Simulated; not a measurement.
**GaAsH2 (singlet): SPW92, PBE, r2SCAN, PBE0, B3LYP, wB97M-V, B2PLYP over vertical spin and charge gaps and displaced geometries, cc-pVDZ**

How well do these functionals follow the top wave-function level for GaAsH2 (singlet) over vertical spin and charge gaps and displaced geometries?

Method: cc-pVDZ, all electrons in the functionals, frozen cores in the correlation of double hybrids and RPA; program: unnamed code, Gaussian basis.

The runs, in order: SPW92, PBE, r2SCAN, PBE0, B3LYP, wB97M-V, B2PLYP, at charge 0, singlet; charge 0, triplet; charge 1, doublet; displaced geometry v1; displaced geometry v2 (not every functional at every point).

22 further runs of the same task are left out: 6 for a known fault of the program, 8 that didn't finish, 8 set aside as unsound or not needed.

## Step 1: The system

The geometry is a PBE0/def2-TZVP stationary point (not a proven minimum). No spin-orbit coupling is included. The filled d shell of Ga, As may be among the frozen orbitals whatever the setting's name suggests; the logs give the count.

4 atoms, charge 0, spin multiplicity 1.

Atoms are counted from 1 here; the program's logs count them from 0.

Bond lengths: Ga1–As2 2.555 Å, As2–H3 1.532 Å, As2–H4 1.532 Å. Angles: Ga1–As2–H3 83.4°, Ga1–As2–H4 83.4°, H3–As2–H4 90.9°.

No dispersion term is added; wB97M-V holds VV10 nonlocal correlation. B3LYP takes the VWN-RPA correlation.

The geometry shown and the zero of energy belong to the point charge 0, singlet. The yardstick, RCCSDT(Q), and other wave-function levels (R restricted, U unrestricted, valence and pair active spaces) come from earlier runs.

## Step 2: SPW92, charge 0, singlet

in.yaml reads:

```yaml
crystal:
  periodic: [false, false, false]
  atoms:
    - {symbol: Ga, position_ang: [-0.013373, 0.000000, 1.338088]}
    - {symbol: As, position_ang: [0.039986, 0.000000, -1.216669]}
    - {symbol: H, position_ang: [-1.023554, -1.091450, -1.061932]}
    - {symbol: H, position_ang: [-1.023546, 1.091458, -1.061932]}
basis:
  gaussian: {orbitals: cc-pVDZ}
hamiltonian: {xc: {name: SPW92}}
```

Command:

```bash
$ dft run in.yaml --threads 1 --pin off --events-out ev --progress --plain --max-ram 2393MiB
```

Output, cut to the lines that bear on the results:

```text
Functional definition: SPW92
  name "SPW92"
  cite "Dirac, Proc. Camb. Phil. Soc. 26, 376 (1930) doi:10.1017/S0305004100016108"
  cite "Slater, Phys. Rev. 81, 385 (1951) doi:10.1103/PhysRev.81.385"
  cite "Perdew & Wang, Phys. Rev. B 45, 13244 (1992) doi:10.1103/PhysRevB.45.13244"
[...]
736 factors; integrals over basis functions are off by at most 1.2e-3 eV
[...]
mean field -113077.67653663 eV, -4155.5279659190 hartree, gradient 3.4e-5 eV, S^2 0.000000; 0 other end points of the search recorded, 0 dependent functions left out
reference -113077.67656403 eV, -4155.5279669261 hartree; 33, 33 occupied and 31, 31 virtual orbitals, 736 factors
Total energy: -113077.67656403 eV, -4155.5279669261 hartree
```

Run time: 1.1 s. Hardware: 1 thread of Arm Neoverse V2, shared host.

## Step 3: SPW92, charge 0, triplet

in.yaml: that of step 2 with these lines changed.

```diff
@@ -9,2 +9,3 @@
   gaussian: {orbitals: cc-pVDZ}
+magnetization: {spin_polarized: true, initial_magnetization: 2}
 hamiltonian: {xc: {name: SPW92}}
```

The command is unchanged.

Output, cut to the lines that bear on the results:

```text
Functional definition: SPW92
  name "SPW92"
  cite "Dirac, Proc. Camb. Phil. Soc. 26, 376 (1930) doi:10.1017/S0305004100016108"
  cite "Slater, Phys. Rev. 81, 385 (1951) doi:10.1103/PhysRev.81.385"
  cite "Perdew & Wang, Phys. Rev. B 45, 13244 (1992) doi:10.1103/PhysRevB.45.13244"
[...]
736 factors; integrals over basis functions are off by at most 1.2e-3 eV
[...]
mean field -113075.59890269 eV, -4155.4516142800 hartree, gradient 3.1e-6 eV, S^2 2.001581; 4 other end points of the search recorded, 0 dependent functions left out
reference -113075.59892980 eV, -4155.4516152765 hartree; 34, 32 occupied and 30, 32 virtual orbitals, 736 factors
Total energy: -113075.59892980 eV, -4155.4516152765 hartree
```

Wall time 2.7 s (1 thread of Arm Neoverse V2, shared host).

From the report: ⟨S²⟩ of the determinant 2.002 (pure triplet: 2.00).

From charge 0, singlet: +2.078 eV.

## Step 4: SPW92, displaced geometry v2

in.yaml reads:

```yaml
crystal:
  periodic: [false, false, false]
  atoms:
    - {symbol: Ga, position_ang: [0.071495, -0.003567, 1.331993]}
    - {symbol: As, position_ang: [-0.040021, 0.004806, -1.211170]}
    - {symbol: H, position_ang: [-1.026940, -1.119067, -1.064613]}
    - {symbol: H, position_ang: [-0.943824, 1.008571, -1.046399]}
basis:
  gaussian: {orbitals: cc-pVDZ}
hamiltonian: {xc: {name: SPW92}}
```

The command is unchanged.

Output, cut to the lines that bear on the results:

```text
Functional definition: SPW92
  name "SPW92"
  cite "Dirac, Proc. Camb. Phil. Soc. 26, 376 (1930) doi:10.1017/S0305004100016108"
  cite "Slater, Phys. Rev. 81, 385 (1951) doi:10.1103/PhysRev.81.385"
  cite "Perdew & Wang, Phys. Rev. B 45, 13244 (1992) doi:10.1103/PhysRevB.45.13244"
[...]
736 factors; integrals over basis functions are off by at most 1.0e-3 eV
[...]
mean field -113077.28256949 eV, -4155.5134878937 hartree, gradient 3.0e-6 eV, S^2 0.000000; 0 other end points of the search recorded, 0 dependent functions left out
reference -113077.28259684 eV, -4155.5134888987 hartree; 33, 33 occupied and 31, 31 virtual orbitals, 736 factors
Total energy: -113077.28259684 eV, -4155.5134888987 hartree
```

Wall time 1.1 s (1 thread of Arm Neoverse V2, shared host).

From charge 0, singlet: +0.394 eV.

## Step 5: PBE, charge 0, singlet

in.yaml reads:

```yaml
crystal:
  periodic: [false, false, false]
  atoms:
    - {symbol: Ga, position_ang: [-0.013373, 0.000000, 1.338088]}
    - {symbol: As, position_ang: [0.039986, 0.000000, -1.216669]}
    - {symbol: H, position_ang: [-1.023554, -1.091450, -1.061932]}
    - {symbol: H, position_ang: [-1.023546, 1.091458, -1.061932]}
basis:
  gaussian: {orbitals: cc-pVDZ}
hamiltonian: {xc: {name: PBE}}
output: {orbitals: {seedname: orbitals}}
```

The command is unchanged.

Output, cut to the lines that bear on the results:

```text
Functional definition: PBE
  name "PBE"
  cite "Perdew, Burke & Ernzerhof, Phys. Rev. Lett. 77, 3865 (1996) doi:10.1103/PhysRevLett.77.3865"
  parent pbe
[...]
736 factors; integrals over basis functions are off by at most 1.2e-3 eV
[...]
mean field -113232.97887737 eV, -4161.2352216735 hartree, gradient 1.6e-5 eV, S^2 0.000000; 0 other end points of the search recorded, 0 dependent functions left out
reference -113232.97890619 eV, -4161.2352227326 hartree; 33, 33 occupied and 31, 31 virtual orbitals, 736 factors
Total energy: -113232.97890619 eV, -4161.2352227326 hartree
```

It took 1.5 s on 1 thread of Arm Neoverse V2, shared host.

## Step 6: PBE, charge 0, triplet

in.yaml: that of step 5 with these lines changed.

```diff
@@ -9,2 +9,3 @@
   gaussian: {orbitals: cc-pVDZ}
+magnetization: {spin_polarized: true, initial_magnetization: 2}
 hamiltonian: {xc: {name: PBE}}
```

Launched as before.

Output, cut to the lines that bear on the results:

```text
Functional definition: PBE
  name "PBE"
  cite "Perdew, Burke & Ernzerhof, Phys. Rev. Lett. 77, 3865 (1996) doi:10.1103/PhysRevLett.77.3865"
  parent pbe
[...]
736 factors; integrals over basis functions are off by at most 1.2e-3 eV
[...]
mean field -113231.06515881 eV, -4161.1648938136 hartree, gradient 6.3e-6 eV, S^2 2.003468; 4 other end points of the search recorded, 0 dependent functions left out
reference -113231.06519124 eV, -4161.1648950054 hartree; 34, 32 occupied and 30, 32 virtual orbitals, 736 factors
Total energy: -113231.06519124 eV, -4161.1648950054 hartree
```

Run time: 5 s. Hardware: 1 thread of Arm Neoverse V2, shared host.

From the report: ⟨S²⟩ of the determinant 2.003 (pure triplet: 2.00).

From charge 0, singlet: +1.914 eV.

## Step 7: PBE, charge 1, doublet

in.yaml: that of step 6 with these lines changed.

```diff
@@ -9,3 +9,4 @@
   gaussian: {orbitals: cc-pVDZ}
-magnetization: {spin_polarized: true, initial_magnetization: 2}
+total_charge: 1
+magnetization: {spin_polarized: true, initial_magnetization: 1}
 hamiltonian: {xc: {name: PBE}}
```

Same command.

Output, cut to the lines that bear on the results:

```text
Functional definition: PBE
  name "PBE"
  cite "Perdew, Burke & Ernzerhof, Phys. Rev. Lett. 77, 3865 (1996) doi:10.1103/PhysRevLett.77.3865"
  parent pbe
[...]
736 factors; integrals over basis functions are off by at most 1.2e-3 eV
[...]
mean field -113225.43515055 eV, -4160.9579948261 hartree, gradient 1.1e-5 eV, S^2 0.754203; 0 other end points of the search recorded, 0 dependent functions left out
reference -113225.43518294 eV, -4160.9579960166 hartree; 33, 32 occupied and 31, 32 virtual orbitals, 736 factors
Total energy: -113225.43518294 eV, -4160.9579960166 hartree
```

Run time: 2.3 s. Hardware: 1 thread of Arm Neoverse V2, shared host.

From the report: ⟨S²⟩ of the determinant 0.754 (pure doublet: 0.75).

From charge 0, singlet: +7.544 eV.

## Step 8: PBE, displaced geometry v1

in.yaml reads:

```yaml
crystal:
  periodic: [false, false, false]
  atoms:
    - {symbol: Ga, position_ang: [-0.012889, 0.008085, 1.344320]}
    - {symbol: As, position_ang: [0.039637, -0.008058, -1.221590]}
    - {symbol: H, position_ang: [-0.975939, -1.040198, -1.109466]}
    - {symbol: H, position_ang: [-1.078708, 1.079896, -1.079664]}
basis:
  gaussian: {orbitals: cc-pVDZ}
hamiltonian: {xc: {name: PBE}}
output: {orbitals: {seedname: orbitals}}
```

Launched as before.

Output, cut to the lines that bear on the results:

```text
Functional definition: PBE
  name "PBE"
  cite "Perdew, Burke & Ernzerhof, Phys. Rev. Lett. 77, 3865 (1996) doi:10.1103/PhysRevLett.77.3865"
  parent pbe
[...]
735 factors; integrals over basis functions are off by at most 1.2e-3 eV
[...]
mean field -113232.89212432 eV, -4161.2320335579 hartree, gradient 5.8e-5 eV, S^2 0.000000; 0 other end points of the search recorded, 0 dependent functions left out
reference -113232.89215317 eV, -4161.2320346181 hartree; 33, 33 occupied and 31, 31 virtual orbitals, 735 factors
Total energy: -113232.89215317 eV, -4161.2320346181 hartree
```

Wall time 1.5 s (1 thread of Arm Neoverse V2, shared host).

From charge 0, singlet: +0.087 eV.

## Step 9: PBE, displaced geometry v2

in.yaml reads:

```yaml
crystal:
  periodic: [false, false, false]
  atoms:
    - {symbol: Ga, position_ang: [0.071495, -0.003567, 1.331993]}
    - {symbol: As, position_ang: [-0.040021, 0.004806, -1.211170]}
    - {symbol: H, position_ang: [-1.026940, -1.119067, -1.064613]}
    - {symbol: H, position_ang: [-0.943824, 1.008571, -1.046399]}
basis:
  gaussian: {orbitals: cc-pVDZ}
hamiltonian: {xc: {name: PBE}}
output: {orbitals: {seedname: orbitals}}
```

Launched as before.

Output, cut to the lines that bear on the results:

```text
Functional definition: PBE
  name "PBE"
  cite "Perdew, Burke & Ernzerhof, Phys. Rev. Lett. 77, 3865 (1996) doi:10.1103/PhysRevLett.77.3865"
  parent pbe
[...]
736 factors; integrals over basis functions are off by at most 1.0e-3 eV
[...]
mean field -113232.56590960 eV, -4161.2200453881 hartree, gradient 4.8e-5 eV, S^2 0.000000; 0 other end points of the search recorded, 0 dependent functions left out
reference -113232.56593840 eV, -4161.2200464465 hartree; 33, 33 occupied and 31, 31 virtual orbitals, 736 factors
Total energy: -113232.56593840 eV, -4161.2200464465 hartree
```

It took 1.5 s on 1 thread of Arm Neoverse V2, shared host.

From charge 0, singlet: +0.413 eV.

## Step 10: r2SCAN, charge 0, singlet

in.yaml reads:

```yaml
crystal:
  periodic: [false, false, false]
  atoms:
    - {symbol: Ga, position_ang: [-0.013373, 0.000000, 1.338088]}
    - {symbol: As, position_ang: [0.039986, 0.000000, -1.216669]}
    - {symbol: H, position_ang: [-1.023554, -1.091450, -1.061932]}
    - {symbol: H, position_ang: [-1.023546, 1.091458, -1.061932]}
basis:
  gaussian: {orbitals: cc-pVDZ}
hamiltonian: {xc: {name: r2SCAN}}
```

Same command.

Output, cut to the lines that bear on the results:

```text
Functional definition: r2SCAN
  name "r2SCAN"
  cite "Furness, Kaplan, Ning, Perdew & Sun, J. Phys. Chem. Lett. 11, 8208 (2020) doi:10.1021/acs.jpclett.0c02405"
  cite "Furness, Kaplan, Ning, Perdew & Sun, J. Phys. Chem. Lett. 11, 9248 (2020) doi:10.1021/acs.jpclett.0c03077"
  parent r2scan
[...]
736 factors; integrals over basis functions are off by at most 1.2e-3 eV
[...]
mean field -113249.31838887 eV, -4161.8356876459 hartree, gradient 7.4e-5 eV, S^2 0.000000; 0 other end points of the search recorded, 0 dependent functions left out
reference -113249.31839726 eV, -4161.8356879542 hartree; 33, 33 occupied and 31, 31 virtual orbitals, 736 factors
Total energy: -113249.31839726 eV, -4161.8356879542 hartree
```

It took 2.8 s on 1 thread of Arm Neoverse V2, shared host.

## Step 11: r2SCAN, charge 0, triplet

in.yaml: that of step 10 with these lines changed.

```diff
@@ -9,2 +9,4 @@
   gaussian: {orbitals: cc-pVDZ}
+magnetization: {spin_polarized: true, initial_magnetization: 2}
 hamiltonian: {xc: {name: r2SCAN}}
+output: {forces: true}
```

The command is unchanged.

Output:

```text
Functional definition: r2SCAN
  name "r2SCAN"
  cite "Furness, Kaplan, Ning, Perdew & Sun, J. Phys. Chem. Lett. 11, 8208 (2020) doi:10.1021/acs.jpclett.0c02405"
  cite "Furness, Kaplan, Ning, Perdew & Sun, J. Phys. Chem. Lett. 11, 9248 (2020) doi:10.1021/acs.jpclett.0c03077"
  parent r2scan
  parameter k0 = 0.174
  parameter k1 = 0.065
  parameter a1 = 4.9479
  exchange = r2scan_x(k0 = k0, k1 = k1, a1 = a1)
  correlation = r2scan_c
736 factors; integrals over basis functions are off by at most 1.2e-3 eV
mean field evaluation 1: about -113247.0566 eV, gradient 7.2e0 eV
mean field evaluation 2: about -113247.0966 eV, gradient 6.7e0 eV
mean field evaluation 4: about -113247.5252 eV, gradient 6.4e-1 eV
mean field evaluation 8: about -113247.5259 eV, gradient 2.1e-2 eV
mean field evaluation 16: about -113247.5259 eV, gradient 3.0e-5 eV
mean field evaluation 32: about -113247.4215 eV, gradient 2.3e-1 eV
mean field -113247.52594448 eV, -4161.7698165295 hartree, gradient 6.3e-6 eV, S^2 2.009794; 4 other end points of the search recorded, 0 dependent functions left out
the calculation of the forces begins
reference -113247.52595645 eV, -4161.7698169693 hartree; 34, 32 occupied and 30, 32 virtual orbitals, 736 factors
Total energy: -113247.52595645 eV, -4161.7698169693 hartree
Atom 0 at    -0.013373     0.000000     1.338088 Å, force     0.218940    -0.000001     0.034838 eV/Å
Atom 1 at     0.039986     0.000000    -1.216669 Å, force    -0.210594     0.000001     0.491619 eV/Å
Atom 2 at    -1.023554    -1.091450    -1.061932 Å, force    -0.004173    -0.003278    -0.263228 eV/Å
Atom 3 at    -1.023546     1.091458    -1.061932 Å, force    -0.004173     0.003278    -0.263228 eV/Å
Dipole moment:    -0.091835     0.000000    -0.178348 e Å
```

Wall time 15 s (1 thread of Arm Neoverse V2, shared host).

From the report: ⟨S²⟩ of the determinant 2.010 (pure triplet: 2.00).

From charge 0, singlet: +1.792 eV.

## Step 12: r2SCAN, charge 1, doublet

in.yaml: that of step 11 with these lines changed.

```diff
@@ -9,4 +9,4 @@
   gaussian: {orbitals: cc-pVDZ}
-magnetization: {spin_polarized: true, initial_magnetization: 2}
+total_charge: 1
+magnetization: {spin_polarized: true, initial_magnetization: 1}
 hamiltonian: {xc: {name: r2SCAN}}
-output: {forces: true}
```

The command is unchanged.

Output, cut to the lines that bear on the results:

```text
Functional definition: r2SCAN
  name "r2SCAN"
  cite "Furness, Kaplan, Ning, Perdew & Sun, J. Phys. Chem. Lett. 11, 8208 (2020) doi:10.1021/acs.jpclett.0c02405"
  cite "Furness, Kaplan, Ning, Perdew & Sun, J. Phys. Chem. Lett. 11, 9248 (2020) doi:10.1021/acs.jpclett.0c03077"
  parent r2scan
[...]
736 factors; integrals over basis functions are off by at most 1.2e-3 eV
[...]
mean field -113241.72748674 eV, -4161.5567271378 hartree, gradient 3.3e-5 eV, S^2 0.763500; 0 other end points of the search recorded, 0 dependent functions left out
reference -113241.72749871 eV, -4161.5567275780 hartree; 33, 32 occupied and 31, 32 virtual orbitals, 736 factors
Total energy: -113241.72749871 eV, -4161.5567275780 hartree
```

Run time: 5.5 s. Hardware: 1 thread of Arm Neoverse V2, shared host.

From the report: ⟨S²⟩ of the determinant 0.764 (pure doublet: 0.75).

From charge 0, singlet: +7.591 eV.

## Step 13: r2SCAN, displaced geometry v1

in.yaml reads:

```yaml
crystal:
  periodic: [false, false, false]
  atoms:
    - {symbol: Ga, position_ang: [-0.012889, 0.008085, 1.344320]}
    - {symbol: As, position_ang: [0.039637, -0.008058, -1.221590]}
    - {symbol: H, position_ang: [-0.975939, -1.040198, -1.109466]}
    - {symbol: H, position_ang: [-1.078708, 1.079896, -1.079664]}
basis:
  gaussian: {orbitals: cc-pVDZ}
hamiltonian: {xc: {name: r2SCAN}}
```

The command is unchanged.

Output, cut to the lines that bear on the results:

```text
Functional definition: r2SCAN
  name "r2SCAN"
  cite "Furness, Kaplan, Ning, Perdew & Sun, J. Phys. Chem. Lett. 11, 8208 (2020) doi:10.1021/acs.jpclett.0c02405"
  cite "Furness, Kaplan, Ning, Perdew & Sun, J. Phys. Chem. Lett. 11, 9248 (2020) doi:10.1021/acs.jpclett.0c03077"
  parent r2scan
[...]
735 factors; integrals over basis functions are off by at most 1.2e-3 eV
[...]
mean field -113249.24107100 eV, -4161.8328462665 hartree, gradient 4.0e-5 eV, S^2 0.000000; 0 other end points of the search recorded, 0 dependent functions left out
reference -113249.24107940 eV, -4161.8328465751 hartree; 33, 33 occupied and 31, 31 virtual orbitals, 735 factors
Total energy: -113249.24107940 eV, -4161.8328465751 hartree
```

Run time: 2.8 s. Hardware: 1 thread of Arm Neoverse V2, shared host.

From charge 0, singlet: +0.077 eV.

## Step 14: r2SCAN, displaced geometry v2

in.yaml reads:

```yaml
crystal:
  periodic: [false, false, false]
  atoms:
    - {symbol: Ga, position_ang: [0.071495, -0.003567, 1.331993]}
    - {symbol: As, position_ang: [-0.040021, 0.004806, -1.211170]}
    - {symbol: H, position_ang: [-1.026940, -1.119067, -1.064613]}
    - {symbol: H, position_ang: [-0.943824, 1.008571, -1.046399]}
basis:
  gaussian: {orbitals: cc-pVDZ}
hamiltonian: {xc: {name: r2SCAN}}
```

Launched as before.

Output, cut to the lines that bear on the results:

```text
Functional definition: r2SCAN
  name "r2SCAN"
  cite "Furness, Kaplan, Ning, Perdew & Sun, J. Phys. Chem. Lett. 11, 8208 (2020) doi:10.1021/acs.jpclett.0c02405"
  cite "Furness, Kaplan, Ning, Perdew & Sun, J. Phys. Chem. Lett. 11, 9248 (2020) doi:10.1021/acs.jpclett.0c03077"
  parent r2scan
[...]
736 factors; integrals over basis functions are off by at most 1.0e-3 eV
[...]
mean field -113248.96138167 eV, -4161.8225678732 hartree, gradient 5.3e-5 eV, S^2 0.000000; 0 other end points of the search recorded, 0 dependent functions left out
reference -113248.96139001 eV, -4161.8225681799 hartree; 33, 33 occupied and 31, 31 virtual orbitals, 736 factors
Total energy: -113248.96139001 eV, -4161.8225681799 hartree
```

Run time: 2.8 s. Hardware: 1 thread of Arm Neoverse V2, shared host.

From charge 0, singlet: +0.357 eV.

## Step 15: PBE0, charge 0, singlet

in.yaml reads:

```yaml
crystal:
  periodic: [false, false, false]
  atoms:
    - {symbol: Ga, position_ang: [-0.013373, 0.000000, 1.338088]}
    - {symbol: As, position_ang: [0.039986, 0.000000, -1.216669]}
    - {symbol: H, position_ang: [-1.023554, -1.091450, -1.061932]}
    - {symbol: H, position_ang: [-1.023546, 1.091458, -1.061932]}
basis:
  gaussian: {orbitals: cc-pVDZ}
hamiltonian: {xc: {name: PBE0}}
output: {orbitals: {seedname: orbitals}}
```

Launched as before.

Output, cut to the lines that bear on the results:

```text
Functional definition: PBE0
  name "PBE0"
  cite "Adamo & Barone, J. Chem. Phys. 110, 6158 (1999) doi:10.1063/1.478522"
  cite "Perdew, Burke & Ernzerhof, Phys. Rev. Lett. 77, 3865 (1996) doi:10.1103/PhysRevLett.77.3865"
  parent pbe
[...]
736 factors; integrals over basis functions are off by at most 1.2e-3 eV
[...]
mean field -113235.80151670 eV, -4161.3389517559 hartree, gradient 6.4e-6 eV, S^2 0.000000; 0 other end points of the search recorded, 0 dependent functions left out
reference -113235.80153821 eV, -4161.3389525463 hartree; 33, 33 occupied and 31, 31 virtual orbitals, 736 factors
Total energy: -113235.80153821 eV, -4161.3389525463 hartree
```

Wall time 1.9 s (1 thread of Arm Neoverse V2, shared host).

## Step 16: PBE0, charge 0, triplet

in.yaml: that of step 15 with these lines changed.

```diff
@@ -9,3 +9,4 @@
   gaussian: {orbitals: cc-pVDZ}
+magnetization: {spin_polarized: true, initial_magnetization: 2}
 hamiltonian: {xc: {name: PBE0}}
-output: {orbitals: {seedname: orbitals}}
+output: {forces: true, orbitals: {seedname: orbitals}}
```

Same command.

Output:

```text
Functional definition: PBE0
  name "PBE0"
  cite "Adamo & Barone, J. Chem. Phys. 110, 6158 (1999) doi:10.1063/1.478522"
  cite "Perdew, Burke & Ernzerhof, Phys. Rev. Lett. 77, 3865 (1996) doi:10.1103/PhysRevLett.77.3865"
  parent pbe
  parameter a = 0.25
  parameter kappa = 0.804
  parameter beta = 0.06672455060314922
  exchange = (1 - a)*pbe_x(kappa = kappa, mu = beta*pi^2/3) + a*exact_x
  correlation = pbe_c(beta = beta)
736 factors; integrals over basis functions are off by at most 1.2e-3 eV
mean field evaluation 1: about -113233.5797 eV, gradient 5.3e0 eV
mean field evaluation 2: about -113233.7693 eV, gradient 3.8e0 eV
mean field evaluation 4: about -113233.9186 eV, gradient 3.7e-1 eV
mean field evaluation 8: about -113233.9411 eV, gradient 3.6e-2 eV
mean field evaluation 16: about -113233.9412 eV, gradient 2.9e-5 eV
mean field -113233.94116857 eV, -4161.2705852231 hartree, gradient 7.8e-6 eV, S^2 2.008263; 1 other end points of the search recorded, 0 dependent functions left out
the calculation of the forces begins
reference -113233.94119287 eV, -4161.2705861158 hartree; 34, 32 occupied and 30, 32 virtual orbitals, 736 factors
Total energy: -113233.94119287 eV, -4161.2705861158 hartree
Atom 0 at    -0.013373     0.000000     1.338088 Å, force     0.211174    -0.000001     0.125681 eV/Å
Atom 1 at     0.039986     0.000000    -1.216669 Å, force    -0.201951     0.000001     0.386552 eV/Å
Atom 2 at    -1.023554    -1.091450    -1.061932 Å, force    -0.004611    -0.023694    -0.256116 eV/Å
Atom 3 at    -1.023546     1.091458    -1.061932 Å, force    -0.004611     0.023694    -0.256116 eV/Å
Dipole moment:    -0.087149     0.000000    -0.181524 e Å
```

Wall time 6 s (1 thread of Arm Neoverse V2, shared host).

From the report: ⟨S²⟩ of the determinant 2.008 (pure triplet: 2.00).

From charge 0, singlet: +1.860 eV.

(Continued in part 2 of 3.)
